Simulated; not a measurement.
# Rb: response to strain

Aim: deform Rb (equal xy, yz and zx engineering shear strains of -1 %) and compute stress, forces and field gradients with LAPW, PAW and all-electron datasets made for the crystal.

Program: an electronic-structure code. Level of theory: DFT PBEsol, scalar-relativistic. These are calculated values, not measurements.

## (1) Starting point

The structure is cubic, space group Im-3m (No. 229). Conventional cell: a = 5.612 Å, b = 5.612 Å, c = 5.612 Å, α = 90.00°, β = 90.00°, γ = 90.00°.

As a file:

```
Rb
1.0
    -2.80600    2.80600    2.80600
     2.80600   -2.80600    2.80600
     2.80600    2.80600   -2.80600
Rb
1
Cartesian
  0.0000 0.0000 0.0000
```

## (2) The deformed structure

Space group Im-3m before, R-3m after.

## (3) LAPW, all electrons

Contents of input.yaml:

```yaml
crystal:
  lattice:
    - [-2.83406, 2.806, 2.806]
    - [2.806, -2.83406, 2.806]
    - [2.806, 2.806, -2.83406]
  atoms:
    - { symbol: Rb, position: [0.0, 0.0, 0.0] }
kpoints:
  mp_grid: { grid: [8, 8, 8] }
  band_path:
    path:
      - [0.0, 0.0, 0.0]
      - [0.0, 0.0, 0.5]
      - [-0.5, 0.5, 0.5]
      - [-0.7524689983, 0.2475310017, 0.2475310017]
      - [0.2475310017, 0.2475310017, 0.2475310017]
      - [0.0, 0.0, 0.0]
      - [-0.5, 0.0, 0.5]
    npoints: 5
scf:
  occupations: { method: fermi_dirac, width: 0.05 }
hamiltonian:
  xc: pbesol
  pseudopotentials: { kind: all_electron, lapw: { basis_error: 0.001 } }
output:
  forces: true
  stress: true
  eigenvalues: true
```

On the command line:

```bash
$ dft run input.yaml --threads 1 --pin off --max-ram 3072MiB --backend cpu --events-out ev --progress --plain --runs-dir out
```

Output (excerpt; [...] marks lines left out):

```text
LAPW: plane waves up to 3.730 Å⁻¹, error target 1.0e-3 eV per atom; small_component_spin mean_spin; Rb in spheres of 2.406 Å, 9 of its electrons in bands, Dirac shells []
[...]
Pseudopotentials: kind: all_electron
Pseudopotential: Rb, LAPW, valence charge 9, Koelling and Harmon's equation, gaussian nucleus
Functional definition: PBEsol
[...]
Crystal: 1 atoms, lattice volume = 88.367 Å³
Basis set: ecut = 53.017370145350014 eV, 79 PW (Γ), exchange–correlation at level 2
Bands: 9, of which v1, the nominal top of the filled ones, is band 5 counted from 1 (4 counted from 0)
Symmetry: 12 space group operations
Space group: R-3m (ITA 166), of the structure as read, at distance tolerance 4.5e-5 Å
k-points: 65 of 512
[...]
SCF iter   1: F=—  HF=-81072.273042 eV  |F-HF|=—  |Δ(HF+E_count)|=         —  Δρ=1.10e-3  dr2=2.47e-3  ethr=2.75e-5  ⟨swp⟩=4.3  Hψ=4907  notcnv=0
[...]
SCF iter   7: F=-81072.272645 eV  HF=-81072.272645 eV  |F-HF|=7.67e-9  |Δ(HF+E_count)|=   7.58e-8  Δρ=2.90e-6  dr2=1.34e-8  ethr=6.06e-9  ⟨swp⟩=2.0  Hψ=1995  notcnv=0
[...]
NSCF: frozen V_eff on 31 k-points
SCF converged after 7 iterations
Free energy (F): -81072.272645 eV
[...]
E sigma→0 (E₀):  -81072.267335 eV
Entropy (-TS):   -0.010620 eV (-10.620 meV/atom)
Fermi energy:    2.631765 eV
[...]
--- Forces (eV/Å), atoms counted from 1 ---
  atom   1  Rb    -0.00000000    -0.00000000    -0.00000000
[...]
--- Stress (GPa, compression-positive) ---
       -0.054828       0.011211       0.011211
        0.011211      -0.054828       0.011211
        0.011211       0.011211      -0.054828
  P = ⅓ Tr σ = -0.0548 GPa (-0.548 kbar)
--- Band table (eV; the first three rows and the last of 65) ---
  k-point 0: bands = ["-26.2267", "-10.2693", "-10.2693", "-10.2673", "0.5975", "6.2738", "6.3403", "6.3403", "7.2911"]
[...]
```

Wall time 2.5 s (1 thread of Intel Xeon Platinum 8488C (Sapphire Rapids), shared host); peak memory 0.25 GiB.

This run gives: pressure -0.05 GPa; no gap.

## (4) PAW on the default files

Contents of input.yaml:

```yaml
crystal:
  lattice:
    - [-2.83406, 2.806, 2.806]
    - [2.806, -2.83406, 2.806]
    - [2.806, 2.806, -2.83406]
  atoms:
    - { symbol: Rb, position: [0.0, 0.0, 0.0] }
kpoints:
  mp_grid: { grid: [8, 8, 8] }
scf:
  occupations: { method: fermi_dirac, width: 0.05 }
hamiltonian:
  xc: pbesol
  pseudopotentials: { kind: paw }
output:
  forces: true
  stress: true
  eigenvalues: true
  efg: { contact_densities: true }
```

On the command line:

```bash
$ dft run input.yaml --threads 1 --pin off --max-ram 3072MiB --backend cpu --events-out ev --progress --plain --runs-dir out
```

Output (excerpt; [...] marks lines left out):

```text
Rb: output.efg is read without spin–orbit coupling, which moves field gradients at and beside such atoms by some per cent and up to a factor of two; PAW files take it under magnetization.noncollinear and magnetization.spin_orbit
[...]
Pseudopotentials: kind: paw
Pseudopotential: Rb, paw, valence charge 9, recommended cutoff 420 eV (normal)
[... 1 set-up line as earlier in the session ...]
[...]
Crystal: 1 atoms, lattice volume = 88.367 Å³
Basis set: ecut = 420 eV, 1739 PW (Γ), exchange–correlation on 72×72×72 points (8 copies of the dense FFT grid, shifted against one another)
Bands: 9, of which v1, the nominal top of the filled ones, is band 5 counted from 1 (4 counted from 0)
[... 2 set-up lines as earlier in the session ...]
k-points: 65 of 512
[...]
SCF converged after 6 iterations
Free energy (F): -3216.991085 eV
[...]
E sigma→0 (E₀):  -3216.985775 eV
Entropy (-TS):   -0.010619 eV (-10.619 meV/atom)
Fermi energy:    2.017583 eV
[...]
--- Forces (eV/Å), atoms counted from 1 ---
  atom   1  Rb     0.00000000     0.00000000     0.00000000
[...]
--- Stress (GPa, compression-positive) ---
       -0.055461       0.011234       0.011234
        0.011234      -0.055461       0.011234
        0.011234       0.011234      -0.055461
  P = ⅓ Tr σ = -0.0555 GPa (-0.555 kbar)
--- PAW observables at the nuclei: V_zz in 10²¹ V/m², potentials from the cell's mean, atoms counted from 1 ---
  atom   1  Rb V_zz =    +0.107918   η = 0.0000   by run symmetry: allowed
            electrostatic potential = -5298.815742 V   contact ρ = 361354.127516 e/Å³
--- Band table (eV; the first three rows and the last of 65) ---
  k-point 0: bands = ["-26.8410", "-10.8832", "-10.8832", "-10.8811", "-0.0167", "5.6597", "5.7262", "5.7262", "6.6772"]
[...]
```

Wall time 2.8 s (1 thread of Intel Xeon Platinum 8488C (Sapphire Rapids), shared host); peak memory 0.4 GiB.

Read from it: pressure -0.06 GPa; no gap; Vzz Rb 0.11 (η = 0.00) (10²¹ V/m²).

## (5) Datasets made for this crystal

input.yaml, as its differences from that of step 4:

```diff
@@ -13,3 +13,3 @@
   xc: pbesol
-  pseudopotentials: { kind: paw }
+  pseudopotentials: { kind: all_electron, datasets: crystal }
 output:
```

On the command line:

```bash
$ dft run input.yaml --threads 1 --pin off --max-ram 3072MiB --backend cpu --events-out ev --progress --plain --runs-dir out
```

Output (excerpt; [...] marks lines left out):

```text
[...]
Rb: output.efg is read without spin–orbit coupling, which moves field gradients at and beside such atoms by some per cent and up to a factor of two; PAW files take it under magnetization.noncollinear and magnetization.spin_orbit
[...]
[... 1 set-up line as earlier in the session ...]
Pseudopotential: Rb, paw, valence charge 9, recommended cutoff 180 eV (normal), Koelling and Harmon's equation, gaussian nucleus
[... 1 set-up line as earlier in the session ...]
[...]
Crystal: 1 atoms, lattice volume = 88.367 Å³
Basis set: ecut = 180 eV, 471 PW (Γ), exchange–correlation on 48×48×48 points (8 copies of the dense FFT grid, shifted against one another)
Bands: 9, of which v1, the nominal top of the filled ones, is band 5 counted from 1 (4 counted from 0)
[... 2 set-up lines as earlier in the session ...]
k-points: 65 of 512
[...]
In the spheres:  the bands' charges fall short by 1.5e-6 e at most (sound up to 1e-3)
Fermi energy:    2.631508 eV
[...]
  The terms above E_closure are by the made datasets' own strengths, without shells solved beside the bands.
--- Forces (eV/Å), atoms counted from 1 ---
  atom   1  Rb     0.00000000     0.00000000    -0.00000000
[...]
--- Stress (GPa, compression-positive) ---
       -0.055655       0.011237       0.011237
        0.011237      -0.055655       0.011237
        0.011237       0.011237      -0.055655
  P = ⅓ Tr σ = -0.0557 GPa (-0.557 kbar)
--- PAW observables at the nuclei: V_zz in 10²¹ V/m², potentials from the cell's mean, atoms counted from 1 ---
  atom   1  Rb V_zz =    +0.106584   η = 0.0000   by run symmetry: allowed
            electrostatic potential = -5296.943039 V   contact ρ = 361423.058358 e/Å³
--- Band table (eV; the first three rows and the last of 65) ---
  k-point 0: bands = ["-26.2266", "-10.2693", "-10.2693", "-10.2672", "0.5973", "6.2734", "6.3399"]
[...]
```

Wall time 4.9 s (1 thread of Intel Xeon Platinum 8488C (Sapphire Rapids), shared host); peak memory 0.36 GiB.

Result: pressure -0.06 GPa; no gap; Vzz Rb 0.11 (η = 0.00) (10²¹ V/m²).

## (6) Side by side

Stress (GPa, compression positive):

| method | xx | yy | zz | yz | xz | xy |
| --- | --- | --- | --- | --- | --- | --- |
| LAPW | -0.05 | -0.05 | -0.05 | 0.01 | 0.01 | 0.01 |
| PAW | -0.06 | -0.06 | -0.06 | 0.01 | 0.01 | 0.01 |
| crystal datasets | -0.06 | -0.06 | -0.06 | 0.01 | 0.01 | 0.01 |

| method | pressure (GPa) | Vzz Rb (10²¹ V/m²) | SCF cycles, all passes |
| --- | --- | --- | --- |
| LAPW | -0.05 | – | 7 |
| PAW | -0.06 | 0.11 | 6 |
| crystal datasets | -0.06 | 0.11 | 8 |

## (7) Outcome

```
                                 quantity                                              value
                                 pressure  LAPW -0.05, PAW -0.06, crystal datasets -0.06 GPa
largest shear or deviatoric stress (LAPW)                                           0.01 GPa
```

The largest part of the stress beyond the pressure is 0.01 GPa in size. No run of the undeformed cell stands beside it, so the pressure holds what the given cell had before the change. PAW: stress within 0.01 GPa of LAPW. Crystal datasets: stress within 0.01 GPa of LAPW.
